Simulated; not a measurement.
The system is NaSe.

```xyz
2
Lattice="0.0000 2.9933 2.9933 2.9933 0.0000 2.9933 2.9933 2.9933 0.0000" Properties=species:S:1:pos:R:3 pbc="T T T"
Se    2.9933    2.9933    2.9933
Na    0.0000    0.0000    0.0000
```

The cell comes from a database or a generator and needn't be the stable form of this composition.

Base run:

```yaml
Program: an electronic-structure code
Functional: PBE
Potentials_or_basis: all-electron LAPW, scalar-relativistic
Cutoff: 152 eV (chosen from the basis error)
Basis_error_allowed: 0.001 eV/atom
k_mesh: 8 × 8 × 8
Occupations: gaussian, width 0.1 eV
Spin: no spin polarisation
```

Its results: band gap on the k mesh none (metal or under the smearing width); pressure -0.5 GPa.

**Question.** The run is repeated on the same cell with these changes: functional from PBE to RPBE; occupations from gaussian, width 0.1 eV to gaussian, width 0.02 eV. What comes out?

**Answer.** Band gap on the k mesh none (metal or under the smearing width); pressure 0.9 GPa.

Wall time of the runs with 2 atoms in the input: PBE single point, 5.1 s; RPBE single point, 5.4 s. They ran on one thread of Arm Neoverse V1. This isn't a like-for-like benchmark. The hosts were shared, so the times are rough. The program was a development build.
